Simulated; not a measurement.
Runs of the program on SBr3. It takes space group I4/mmm (No. 139, tetragonal). The conventional cell has a = 3.883 Å, b = 3.883 Å, c = 16.241 Å, α = 90.00°, β = 90.00°, γ = 90.00°. Br (site symmetry 4/mmm) is surrounded by 4 S at 2.75 Å. Around Br (site symmetry -4m2) lie 4 Br at 2.75 Å. S (site symmetry 4/mmm) is surrounded by 4 Br at 2.75 Å. The cell comes from a database or a generator and needn't be the stable form of this composition.

| level | gap on the mesh (eV) | pressure (GPa) | relaxed volume (Å³/atom) |
| --- | --- | --- | --- |
| r2SCAN+rVV10 | none | 0.0 | (a) |
| r2SCAN+D3(BJ)-ATM | none | 0.0 | (b) |
| r2SCAN+D3(BJ) | none | 0.0 | 26.10 |
| r2SCAN | none | 0.0 | 27.39 |
| r2SCAN+D4 | none | 0.0 | 26.32 |

Alike in all rows: task relaxation of cell and atoms; potentials or basis built-in PAW; no spin polarisation; cell relaxed; k mesh 10 × 10 × 10; cutoff (eV) 500; smearing fermi-dirac 0.05 eV.

**Question.** Estimate the missing entries.

**Answer.** (a) 25.76; (b) 26.30.

Caveats: the plane-wave basis is chosen anew once the cell has moved, so the energies of steps on either side of that aren't comparable; an odd number of electrons without spin polarisation forces a metal; a magnetic or distorted state may lie lower; the PAW data sets come from PBE, with cores solved anew for the run's functional, which leaves a small shift of forces and pressure; pairwise dispersion overbinds metals, which lowers pressure and volume (some runs); the volume moved by over 15 % (some runs); the dispersion damping was fitted for another functional or another form of the correction (some runs).

A k mesh can miss the band edges, and the runs leave out spin-orbit coupling on Br.

A gap of «none» marks a metal or a gap under the smearing width.

Cost: 5 timed runs behind this (inputs of 4 atoms) took 1.9 to 3 min of wall time each (median 1.9 min), on 2 threads of Arm Neoverse V1. Of these: r2SCAN+D4 cell relaxation, 1.9 min; r2SCAN+D3(BJ) cell relaxation, 1.9 min; r2SCAN cell relaxation, 2.2 min. Launch command: `dft run input.yaml --threads 2 --pin off --max-ram 5632MiB --backend cpu --events-out ev --progress --plain --runs-dir out`. This isn't a like-for-like benchmark. The hosts were shared with other jobs. The program was a development build.
